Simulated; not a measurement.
# Hf4WF: a trial structure relaxed, part 3 of 4

The task: take a trial cell of Hf4WF to zero force and stress.

DFT PBE, scalar-relativistic, plane waves, PAW. Earlier steps stand in the parts before.

## (4) Full relaxation

The end of the coarse run is made exact in the group found at a tolerance of 0.06 Å and reduced to its primitive cell.

File input.yaml:

```yaml
crystal:
  lattice:
    - [6.0109998823, 0.0, 0.0]
    - [-3.0054999412, 5.2056786003, 0.0]
    - [0.0, 0.0, 4.5568851098]
  atoms:
    - { symbol: Hf, position: [0.3333333333, 0.6666666667, 0.0] }
    - { symbol: Hf, position: [0.6760242947, 0.8380121474, 0.5] }
    - { symbol: Hf, position: [0.1619878526, 0.8380121474, 0.5] }
    - { symbol: Hf, position: [0.1619878526, 0.3239757053, 0.5] }
    - { symbol: W, position: [0.0, 0.0, 0.0] }
    - { symbol: F, position: [0.6666666667, 0.3333333333, 0.0] }
basis:
  ecutwfc: 420
kpoints:
  mp_grid: { grid: [6, 6, 8] }
hamiltonian:
  xc: pbe
scf:
  occupations: { method: gaussian, width: 0.1 }
output:
  forces: true
  stress: true
  eigenvalues: true
  write_density: true
  write_potential: true
  elf: true
  volumetric_format: npy
relax:
  adjacent_minimum: "off"
  f_tol: 0.01
  max_steps: 80
  cell: { stress_tol: 0.05 }
```

Command:

```console
$ dft run input.yaml --threads 1 --pin off --max-ram 2560MiB --backend cpu --events-out ev --progress --plain --runs-dir out
```

The log of the run:

```text
Warning: RAYON_NUM_THREADS=1 ignored (pool sized by the plan → 1); use --threads N
Engine: dft, aarch64-unknown-linux-gnu
Pseudopotentials: kind: paw
Pseudopotential: Hf, paw, valence charge 26, recommended cutoff 420 eV (normal), Hf.paw
Pseudopotential: W, paw, valence charge 14, recommended cutoff 420 eV (normal), W.paw
Pseudopotential: F, paw, valence charge 7, recommended cutoff 420 eV (normal), F.paw
Functional definition: PBE
  parameter kappa = 0.804
  parameter beta = 0.06672455060314922
  exchange = pbe_x(kappa = kappa, mu = beta*pi^2/3)
  correlation = pbe_c(beta = beta)
Crystal: 6 atoms, lattice volume = 142.591 Å³
Basis set: ecut = 420 eV, 2793 PW (Γ), exchange–correlation on 90×90×64 points (8 copies of the dense FFT grid, shifted against one another)
Bands: 75, of which v1, the nominal top of the filled ones, is band 63 counted from 1 (62 counted from 0)
Symmetry: 12 space group operations
Space group: P-6m2 (ITA 187), of the structure as read, at distance tolerance 5.2e-5 Å
k-points: 35 of 288 (time reversal used)
Non-local potential: Hf, projectors of the file, l = 0: 3, l = 1: 2, l = 2: 2, l = 3: 3
Non-local potential: W, projectors of the file, l = 0: 3, l = 1: 2, l = 2: 2, l = 3: 1
Non-local potential: F, projectors of the file, l = 0: 2, l = 1: 2, l = 2: 1
PAW form: soft (Blöchl's): semilocal exchange-correlation on the pseudo side does not see the compensation charge
PAW one-centre angular grid: Hf, 590 points (default); XC on 64 Gauss nodes
PAW one-centre angular grid: W, 590 points (default); XC on 64 Gauss nodes
PAW one-centre angular grid: F, 110 points (default); XC on 64 Gauss nodes
Initial density: superposition of atomic densities (neutral atoms: chi_scale 0, normalization atom), corrected by the library's trained network
Initial wavefunctions: pseudopotential atomic-orbital guess
Functional: x = pbe(κ = 0.804, μ = 0.2195149727645171), c = pbe(β = 0.06672455060314922)
SCF iter   1: F=—  HF=-74070.871716 eV  |F-HF|=—  |Δ(HF+E_count)|=         —  Δρ=8.29e-3  dr2=9.35e-2  ethr=1.77e-3  ⟨swp⟩=4.6  Hψ=9971  notcnv=0  defer=2
preconditioner: auto → LDOS  [metal: Δε(μ)=0.017 eV  Ē_g=15.556 eV  σ=0.100 eV  W_gap=0.10  n_scr=44 (ndim 8)  ℏωp=32.5 eV  f_vac=0.081  D(μ)=7.23/eV (n_scr^D=70)  β→1.0]
SCF iter   2: F=—  HF=-74070.860273 eV  |F-HF|=—  |Δ(HF+E_count)|=   1.14e-2  Δρ=2.58e-3  dr2=7.79e-3  ethr=7.48e-5  ⟨swp⟩=2.0  Hψ=4688  notcnv=0  defer=28
SCF iter   3: F=—  HF=-74070.860241 eV  |F-HF|=—  |Δ(HF+E_count)|=   3.24e-5  Δρ=9.66e-4  dr2=1.83e-3  ethr=6.23e-6  ⟨swp⟩=2.0  Hψ=4318  notcnv=0  defer=28
SCF iter   4: F=—  HF=-74070.859758 eV  |F-HF|=—  |Δ(HF+E_count)|=   4.82e-4  Δρ=4.09e-4  dr2=1.90e-4  ethr=1.46e-6  ⟨swp⟩=2.0  Hψ=4324  notcnv=0  defer=28
SCF iter   5: F=—  HF=-74070.859723 eV  |F-HF|=—  |Δ(HF+E_count)|=   3.51e-5  Δρ=1.13e-4  dr2=3.62e-5  ethr=1.52e-7  ⟨swp⟩=2.0  Hψ=4210  notcnv=0  defer=28
SCF iter   6: F=—  HF=-74070.859762 eV  |F-HF|=—  |Δ(HF+E_count)|=   3.82e-5  Δρ=3.38e-5  dr2=1.76e-6  ethr=2.90e-8  ⟨swp⟩=2.0  Hψ=4101  notcnv=0  defer=28
SCF iter   7: F=—  HF=-74070.859762 eV  |F-HF|=—  |Δ(HF+E_count)|=   8.43e-8  Δρ=1.13e-5  dr2=2.06e-7  ethr=1.41e-9  ⟨swp⟩=2.0  Hψ=4434  notcnv=0  defer=28
SCF iter   8: F=-74070.859762 eV  HF=-74070.859762 eV  |F-HF|=3.06e-10  |Δ(HF+E_count)|=   7.60e-8  Δρ=3.03e-6  dr2=1.30e-8  ethr=8.00e-11  ⟨swp⟩=13.1  Hψ=20121  notcnv=0
SCF 1 converged in 8 iterations: F = -74070.859762 eV  dr2 = 1.30e-8
relax step   1: F+E_penalty+E_count = -74070.85976159 eV  Δ(F+E_penalty+E_count) = +0.000e0 eV  max|allowed force component| = 2.330e-2 eV/Å  Δτ_max = 0.0000 Å  P = +0.092 GPa  Ω = 142.591 Å³  (8 SCF iters, dr2 threshold 1.00e-7 eV, accepted)
Crystal: 6 atoms, lattice volume = 143.058 Å³
Basis set: ecut = 420 eV, 2817 PW (Γ), exchange–correlation on 90×90×64 points (8 copies of the dense FFT grid, shifted against one another)
Initial density: handed on by an earlier stage of this run
Initial wavefunctions: those handed on with the density
iter 1 solved again at ethr=6.83e-6 eV; its pass at ethr=3.10e-3 eV (dr2=8.54e-3 eV) is discarded
SCF iter   1: F=—  HF=-74070.860799 eV  |F-HF|=—  |Δ(HF+E_count)|=         —  Δρ=1.57e-3  dr2=8.60e-3  ethr=6.83e-6  ⟨swp⟩=2.0  Hψ=10744  notcnv=0
preconditioner: auto → LDOS  [metal: Δε(μ)=0.007 eV  Ē_g=15.571 eV  σ=0.100 eV  W_gap=0.04  n_scr=44 (ndim 8)  ℏωp=32.4 eV  f_vac=0.073  D(μ)=7.00/eV (n_scr^D=58)  β→1.0]
SCF iter   2: F=—  HF=-74070.859760 eV  |F-HF|=—  |Δ(HF+E_count)|=   1.04e-3  Δρ=6.98e-4  dr2=1.68e-3  ethr=6.83e-6  ⟨swp⟩=2.0  Hψ=4235  notcnv=0
SCF iter   3: F=—  HF=-74070.859520 eV  |F-HF|=—  |Δ(HF+E_count)|=   2.40e-4  Δρ=3.24e-4  dr2=3.95e-4  ethr=1.35e-6  ⟨swp⟩=2.0  Hψ=4498  notcnv=0
SCF iter   4: F=—  HF=-74070.859451 eV  |F-HF|=—  |Δ(HF+E_count)|=   6.94e-5  Δρ=9.59e-5  dr2=3.66e-5  ethr=3.16e-7  ⟨swp⟩=2.0  Hψ=4314  notcnv=0
SCF iter   5: F=—  HF=-74070.859504 eV  |F-HF|=—  |Δ(HF+E_count)|=   5.32e-5  Δρ=2.54e-5  dr2=9.59e-7  ethr=2.93e-8  ⟨swp⟩=2.0  Hψ=4081  notcnv=0
SCF iter   6: F=—  HF=-74070.859504 eV  |F-HF|=—  |Δ(HF+E_count)|=   1.44e-7  Δρ=1.30e-5  dr2=4.28e-7  ethr=7.67e-10  ⟨swp⟩=2.7  Hψ=4827  notcnv=0
SCF iter   7: F=-74070.859504 eV  HF=-74070.859504 eV  |F-HF|=6.66e-9  |Δ(HF+E_count)|=   1.27e-8  Δρ=2.96e-6  dr2=1.73e-8  ethr=5.83e-11  ⟨swp⟩=7.4  Hψ=19569  notcnv=0
the search or the solves at the SCF's close seem to have found levels that the self-consistency loop had missed (the run counts 1). By its estimate they hold under 1e-12 electrons; where the run keeps them, the occupations were computed again with them
SCF 2 converged in 7 iterations: F = -74070.859504 eV  dr2 = 1.73e-8
relax step   2: F+E_penalty+E_count = -74070.85950399 eV  Δ(F+E_penalty+E_count) = +2.576e-4 eV  max|allowed force component| = 6.833e-2 eV/Å  Δτ_max = 0.0029 Å  P = -0.108 GPa  Ω = 143.058 Å³  energy of the carried Pulay correction = -3.425e-4 eV  (7 SCF iters, dr2 threshold 7.28e-8 eV, accepted)
Crystal: 6 atoms, lattice volume = 142.929 Å³
Basis set: ecut = 420 eV, 2805 PW (Γ), exchange–correlation on 90×90×64 points (8 copies of the dense FFT grid, shifted against one another)
iter 1 solved again at ethr=2.48e-6 eV; its pass at ethr=3.10e-3 eV (dr2=3.10e-3 eV) is discarded
SCF iter   1: F=—  HF=-74070.860239 eV  |F-HF|=—  |Δ(HF+E_count)|=         —  Δρ=6.96e-4  dr2=3.10e-3  ethr=2.48e-6  ⟨swp⟩=1.0  Hψ=8388  notcnv=0
preconditioner: auto → LDOS  [metal: Δε(μ)=0.014 eV  Ē_g=15.573 eV  σ=0.100 eV  W_gap=0.08  n_scr=44 (ndim 8)  ℏωp=32.4 eV  f_vac=0.073  D(μ)=7.08/eV (n_scr^D=58)  β→1.0]
SCF iter   2: F=—  HF=-74070.860005 eV  |F-HF|=—  |Δ(HF+E_count)|=   2.33e-4  Δρ=3.99e-4  dr2=6.84e-4  ethr=2.48e-6  ⟨swp⟩=2.0  Hψ=4264  notcnv=0
SCF iter   3: F=—  HF=-74070.859887 eV  |F-HF|=—  |Δ(HF+E_count)|=   1.18e-4  Δρ=1.24e-4  dr2=4.63e-5  ethr=5.47e-7  ⟨swp⟩=2.0  Hψ=4413  notcnv=0
SCF iter   4: F=—  HF=-74070.859928 eV  |F-HF|=—  |Δ(HF+E_count)|=   4.12e-5  Δρ=4.00e-5  dr2=5.49e-6  ethr=3.70e-8  ⟨swp⟩=2.0  Hψ=4307  notcnv=0
SCF iter   5: F=—  HF=-74070.859928 eV  |F-HF|=—  |Δ(HF+E_count)|=   5.28e-8  Δρ=1.52e-5  dr2=3.20e-7  ethr=2.33e-10  ⟨swp⟩=7.9  Hψ=20995  notcnv=0
SCF iter   6: F=-74070.859928 eV  HF=-74070.859928 eV  |F-HF|=6.56e-9  |Δ(HF+E_count)|=   2.39e-7  Δρ=5.74e-6  dr2=4.73e-8  ethr=2.33e-10  ⟨swp⟩=9.2  Hψ=21754  notcnv=0
SCF 3 converged in 6 iterations: F = -74070.859928 eV  dr2 = 4.73e-8
relax step   3: F+E_penalty+E_count = -74070.85992825 eV  Δ(F+E_penalty+E_count) = -4.243e-4 eV  max|allowed force component| = 5.232e-3 eV/Å  Δτ_max = 0.0025 Å  P = -0.013 GPa  Ω = 142.929 Å³  energy of the carried Pulay correction = -2.482e-4 eV  (6 SCF iters, dr2 threshold 2.92e-7 eV, accepted)
Initial wavefunctions: pseudopotential atomic-orbital guess (no wavefunctions were taken with the density)
iter 1 solved again at ethr=1.18e-8 eV; its pass at ethr=3.10e-3 eV (dr2=1.48e-5 eV) is discarded
SCF iter   1: F=—  HF=-74070.860094 eV  |F-HF|=—  |Δ(HF+E_count)|=         —  Δρ=2.60e-5  dr2=1.08e-7  ethr=1.18e-8  ⟨swp⟩=4.1  Hψ=17888  notcnv=0
preconditioner: auto → LDOS  [metal: Δε(μ)=0.013 eV  Ē_g=15.574 eV  σ=0.100 eV  W_gap=0.07  n_scr=44 (ndim 8)  ℏωp=32.4 eV  f_vac=0.073  D(μ)=7.05/eV (n_scr^D=58)  β→1.0]
SCF iter   2: F=—  HF=-74070.860155 eV  |F-HF|=—  |Δ(HF+E_count)|=   6.14e-5  Δρ=6.99e-6  dr2=5.18e-8  ethr=8.61e-11  ⟨swp⟩=2.8  Hψ=5207  notcnv=0
SCF iter   3: F=—  HF=-74070.860155 eV  |F-HF|=—  |Δ(HF+E_count)|=   6.38e-8  Δρ=2.74e-6  dr2=8.26e-9  ethr=4.15e-11  ⟨swp⟩=2.0  Hψ=4780  notcnv=0
SCF iter   4: F=—  HF=-74070.860155 eV  |F-HF|=—  |Δ(HF+E_count)|=   3.54e-8  Δρ=8.34e-7  dr2=1.08e-9  ethr=6.61e-12  ⟨swp⟩=2.0  Hψ=4780  notcnv=0
SCF iter   5: F=—  HF=-74070.860155 eV  |F-HF|=—  |Δ(HF+E_count)|=   2.60e-9  Δρ=2.36e-7  dr2=1.14e-10  ethr=1.00e-12  ⟨swp⟩=2.0  Hψ=3150  notcnv=0
SCF iter   6: F=-74070.860155 eV  HF=-74070.860155 eV  |F-HF|=1.46e-11  |Δ(HF+E_count)|=  2.91e-11  Δρ=9.81e-8  dr2=3.47e-11  ethr=1.00e-12  ⟨swp⟩=6.6  Hψ=14175  notcnv=0
SCF 4 converged in 6 iterations: F = -74070.860155 eV  dr2 = 3.47e-11
relax step   4: F+E_penalty+E_count = -74070.86015496 eV  Δ(F+E_penalty+E_count) = -2.267e-4 eV  max|allowed force component| = 5.181e-3 eV/Å  Δτ_max = 0.0000 Å  P = -0.011 GPa  Ω = 142.929 Å³  stress off target by 3.11e-2 GPa  SCF on the basis re-selected at this cell (its energy is not comparable with the rows above)  (6 SCF iters)
basis re-selected at this cell: Δ(F+E_penalty+E_count) = -2.267e-4 eV, ΔP = +0.002 GPa vs the last step (what re-selecting the basis moved, of the pressure what is left beyond the Pulay correction that the steps carried, after the strain that the cell walked since its last selection, with what the two solves' SCF thresholds leave and, on support functions, any second-order correction that the steps lacked; it is no measure of the basis error at this ecutwfc). This SCF's stress stands 3.11e-2 GPa from its target on what of the cell is left free (relax.cell.stress_tol is 5.00e-2 GPa) and its largest allowed force component is 5.18e-3 eV/Å (relax.f_tol is 1.00e-2 eV/Å): within both
SCF converged after 6 iterations
Free energy (F): -74070.860155 eV
Harris-Foulkes:  -74070.860155 eV  (|F-HF|=1.46e-11)
Internal energy: -74070.824892 eV  (E = F + TS)
E sigma→0 (E₀):  -74070.842523 eV
Entropy (-TS):   -0.035263 eV (-5.877 meV/atom)
Fermi energy:    13.878251 eV
--- Per-component energies (eV) ---
  E_band       = -596.258508
  E_kinetic    = 2356.574683
  E_local      = -27738.277018  (includes V_loc(G=0)·N_el)
  E_nonlocal   = -4898.712677
  E_hartree    = 12798.146652
  E_xc         = -1544.616459
  E_vxc        = -1402.232843  (∫ρ·V_xc dr)
  E_paw        = -36476.408725  (= ΣΔE_a)
  E_vpaw       = 5490.094147  (= ΣTr[D̂ρ^β])
  E_aug_tail   = 0.001942  (compensation charges beyond the density's cutoff)
  E_ewald      = -18567.533290
  E_smearing   = -0.035263  (= −TS)
  E_closure    = -0.000000  (closes the sum)
  Σ components = -74070.860155   (vs F -74070.860155, Δ=0.00e0)
--- Forces (eV/Å), atoms counted from 1 ---
  atom   1  Hf     0.00000000    -0.00000000    -0.00000000
  atom   2  Hf     0.00448658     0.00259033    -0.00000000
  atom   3  Hf    -0.00448658     0.00259033    -0.00000000
  atom   4  Hf     0.00000000    -0.00518065    -0.00000000
  atom   5  W     -0.00000000    -0.00000000     0.00000000
  atom   6  F      0.00000000    -0.00000000    -0.00000000
  max |Σ_I F_I| component: 4.65e-17 eV/Å
--- Stress (GPa, compression-positive) ---
       -0.000714       0.000000       0.000000
        0.000000      -0.000714       0.000000
        0.000000       0.000000      -0.031083
  P = ⅓ Tr σ = -0.0108 GPa (-0.108 kbar)
--- Band table (eV; the first three rows and the last of 35) ---
  k-point 0: bands = ["-59.3382", "-47.8301", "-47.6674", "-47.6267", "-47.6267", "-23.6191", "-23.6191", "-23.5803", "-16.9078", "-16.8424", "-16.7578", "-16.7578", "-16.4988", "-16.4988", "-16.3162", "-16.3162", "-16.2691", "-15.9557", "-15.8818", "-15.8818", "-6.9866", "2.1694", "2.1695", "2.1940", "2.1940", "2.2116", "2.2116", "2.2209", "2.2963", "2.2963", "2.2981", "2.3096", "2.3096", "2.3112", "2.3118", "2.3486", "2.3486", "2.3625", "2.3625", "2.3824", "2.3824", "2.3925", "2.4051", "2.4073", "2.4359", "2.4505", "2.4505", "2.4528", "2.4528", "7.5719", "10.6460", "11.0544", "11.0544", "11.5310", "12.1824", "12.1824", "12.3582", "12.3582", "12.7561", "12.7561", "12.7973", "13.2120", "13.2375", "14.4207", "14.4207", "14.7665", "14.7665", "16.8344", "16.8344", "17.2002", "17.6952", "17.9606", "17.9606", "17.9790", "18.0761"]
  k-point 1: bands = ["-59.3382", "-47.8273", "-47.6703", "-47.6267", "-47.6267", "-23.6198", "-23.6198", "-23.5797", "-16.9954", "-16.7583", "-16.7583", "-16.7297", "-16.5424", "-16.5424", "-16.2691", "-16.2655", "-16.2655", "-15.9834", "-15.8864", "-15.8864", "-6.9861", "2.1693", "2.1696", "2.1937", "2.1937", "2.2115", "2.2115", "2.2206", "2.2965", "2.2965", "2.2978", "2.3096", "2.3096", "2.3116", "2.3122", "2.3485", "2.3485", "2.3626", "2.3626", "2.3823", "2.3823", "2.3934", "2.4046", "2.4052", "2.4359", "2.4501", "2.4501", "2.4526", "2.4526", "7.7612", "10.7441", "11.0300", "11.0300", "11.4510", "11.9526", "11.9896", "11.9896", "12.5712", "12.5712", "12.7927", "12.7927", "13.2481", "14.2326", "14.4793", "14.4793", "14.7858", "14.7858", "16.9221", "17.1074", "17.1074", "17.2074", "17.9120", "17.9120", "17.9186", "18.0365"]
  k-point 2: bands = ["-59.3382", "-47.8201", "-47.6779", "-47.6267", "-47.6267", "-23.6217", "-23.6217", "-23.5782", "-17.0688", "-16.7582", "-16.7582", "-16.6110", "-16.6110", "-16.5928", "-16.2690", "-16.1796", "-16.1796", "-16.0536", "-15.8991", "-15.8991", "-6.9850", "2.1689", "2.1700", "2.1932", "2.1932", "2.2111", "2.2111", "2.2200", "2.2970", "2.2970", "2.2974", "2.3088", "2.3088", "2.3111", "2.3146", "2.3486", "2.3486", "2.3635", "2.3635", "2.3817", "2.3817", "2.3946", "2.3991", "2.4054", "2.4359", "2.4490", "2.4490", "2.4522", "2.4522", "8.2910", "10.9782", "10.9782", "10.9864", "11.0933", "11.3077", "11.6386", "11.6386", "12.9277", "12.9277", "13.1426", "13.1426", "13.4099", "14.2786", "14.2786", "15.0556", "15.0556", "15.3053", "16.0082", "16.3484", "17.5239", "17.5239", "17.6982", "17.6982", "17.7812", "18.0578"]
  k-point 34: bands = ["-59.3381", "-47.8084", "-47.6690", "-47.6478", "-47.6266", "-23.6243", "-23.6241", "-23.5757", "-16.8903", "-16.7846", "-16.7485", "-16.6164", "-16.5517", "-16.4858", "-16.3489", "-16.3487", "-16.1429", "-16.0811", "-16.0044", "-15.9122", "-6.9828", "2.1686", "2.1705", "2.1923", "2.1925", "2.2102", "2.2104", "2.2199", "2.2983", "2.3004", "2.3014", "2.3038", "2.3074", "2.3076", "2.3381", "2.3509", "2.3546", "2.3655", "2.3731", "2.3780", "2.3845", "2.3903", "2.3997", "2.4126", "2.4159", "2.4238", "2.4267", "2.4439", "2.4497", "10.5558", "10.8082", "10.9726", "11.1632", "11.1858", "11.4078", "11.8639", "12.1019", "12.5927", "13.1660", "13.1844", "13.4203", "13.4587", "13.9220", "14.5042", "14.5156", "14.8942", "14.9131", "15.0044", "15.4236", "15.9336", "16.1226", "16.5032", "17.1112", "17.2663", "17.5594"]
--- Relaxed structure (3 steps of the walk, 3 accepted, 1 SCFs on fresh bases) ---
  F+E_penalty+E_count = -74070.86015496 eV   max|allowed force component| = 5.181e-3 eV/Å   (the final SCF, on the basis selected at the relaxed cell)
  cell:  # Å, volume = 142.9292 Å³
    - [6.0238563239427, 2.8929495520424143e-11, 2.2159323030927866e-34]
    - [-3.011928161996403, 5.216812605267456, 8.11087515980086e-35]
    - [1.6798784085644824e-34, 1.6798784085644824e-34, 4.548216055400154]
  atoms:
    - { symbol: Hf, position: [0.3333333333333333, 0.6666666666666666, 0.0] }
    - { symbol: Hf, position: [0.675956825474759, 0.8379784127373796, 0.5] }
    - { symbol: Hf, position: [0.1620215872626204, 0.8379784127373796, 0.5] }
    - { symbol: Hf, position: [0.16202158726262034, 0.3240431745252409, 0.5] }
    - { symbol: W, position: [-6.782317473220107e-17, 1.4433434544578047e-17, 0.0] }
    - { symbol: F, position: [0.6666666666666666, 0.3333333333333334, 5.345529420184391e-51] }
```

Wall time 5.9 min (1 thread of Arm Neoverse N1, shared host); peak memory 0.6 GiB.

Relaxation path:

```
step  E - E(step 1) (eV/cell)  largest force component (eV/Å)  pressure (GPa)  volume (Å³)
   1                   0.0000                          0.0233            0.09       142.59
   2                   0.0003                          0.0683           -0.11       143.06
   3                  -0.0002                          0.0052           -0.01       142.93
   4                  -0.0004                          0.0052           -0.01       142.93
```

Step 1 is the start. Step 4 repeats the geometry before it on a plane-wave basis chosen anew for that cell, so its energy need not be comparable with the rows above.

|  | before | after | change |
| --- | --- | --- | --- |
| a (Å) | 6.011 | 6.024 | +0.2 % |
| b (Å) | 6.011 | 6.024 | +0.2 % |
| c (Å) | 4.557 | 4.548 | -0.2 % |
| volume (Å³/atom) | 23.77 | 23.82 | +0.2 % |
| shortest distance (Å) | 2.835 | 2.834 | 0.0 % |
| space group (0.01 Å) | P-6m2 | P-6m2 | same |

The run keeps the 12 symmetry operations of the start, so it could not have lowered the symmetry.

Density in a lattice plane of the grid's cell (edges 6.02 and 6.02 Å, at 0.000 of the third edge), which holds Hf and W and F.

Values in e/Å³, 12 rows by 12 columns:
```
 4.49  1.36  0.28  0.16  0.12  0.13  0.12  0.12  0.16  0.27  1.22  4.49
 0.62  0.28  0.21  0.22  0.74  1.61  0.66  0.21  0.21  0.27  0.60  1.17
 0.15  0.16  0.22  1.79 12.15 11.75  1.67  0.21  0.16  0.15  0.16  0.16
 0.08  0.12  0.74 12.15 33.15 11.93  0.78  0.12  0.08  0.07  0.06  0.07
 0.06  0.13  1.61 11.75 11.93  1.65  0.13  0.06  0.05  0.07  0.07  0.06
 0.05  0.12  0.66  1.67  0.78  0.13  0.05  0.08  0.26  0.47  0.23  0.07
 0.06  0.12  0.21  0.21  0.12  0.06  0.08  0.48  3.53  3.42  0.47  0.07
 0.08  0.16  0.21  0.16  0.08  0.05  0.26  3.53 12.80  3.65  0.25  0.06
 0.15  0.27  0.27  0.15  0.07  0.07  0.47  3.42  3.65  0.50  0.08  0.07
 0.62  1.22  0.60  0.16  0.06  0.07  0.23  0.47  0.25  0.08  0.06  0.17
 4.49  4.49  1.17  0.16  0.07  0.06  0.07  0.07  0.06  0.07  0.17  1.33
 3.59  4.49  0.62  0.15  0.08  0.06  0.05  0.06  0.08  0.15  0.62  4.49
```
Columns run along the first of these edges and rows up along the second, over one cell in 12 and 12 even steps from the bottom left corner. Atoms in the plane (fractional): Hf at (0.33, 0.67), W at (1.00, 0.00), F at (0.67, 0.33).

ELF in the same plane.

Values, 12 rows by 12 columns:
```
0.64 0.42 0.41 0.59 0.19 0.06 0.06 0.18 0.60 0.41 0.41 0.67
0.26 0.41 0.69 0.24 0.26 0.48 0.25 0.22 0.69 0.41 0.25 0.43
0.30 0.59 0.24 0.44 0.82 0.83 0.43 0.22 0.60 0.30 0.11 0.11
0.29 0.19 0.26 0.82 0.80 0.83 0.27 0.18 0.29 0.12 0.07 0.12
0.09 0.06 0.48 0.83 0.83 0.49 0.06 0.09 0.06 0.08 0.08 0.06
0.05 0.06 0.25 0.43 0.27 0.06 0.05 0.11 0.44 0.61 0.44 0.10
0.09 0.18 0.22 0.22 0.18 0.09 0.11 0.64 0.79 0.80 0.63 0.11
0.29 0.60 0.69 0.60 0.29 0.06 0.44 0.79 0.51 0.79 0.43 0.07
0.30 0.41 0.41 0.30 0.12 0.08 0.61 0.80 0.79 0.61 0.09 0.12
0.26 0.41 0.25 0.11 0.07 0.08 0.44 0.63 0.43 0.09 0.07 0.11
0.64 0.67 0.43 0.11 0.12 0.06 0.10 0.11 0.07 0.12 0.11 0.43
0.00 0.64 0.26 0.30 0.29 0.09 0.05 0.09 0.29 0.30 0.26 0.64
```
Columns run along the first of these edges and rows up along the second, over one cell in 12 and 12 even steps from the bottom left corner. Atoms in the plane (fractional): Hf at (0.33, 0.67), W at (1.00, 0.00), F at (0.67, 0.33).

Both are smooth fields of the valence electrons: close to the nuclei they are not physical.

Maxima of ELF outside the ion cores: 0.82 in the shell around F, 0.6 Å from F; 0.72 between the atoms, 1.7 Å from W; 0.49 beside W, off the lines to its neighbours, 1.6 Å from W.

(Continued in part 4 of 4.)
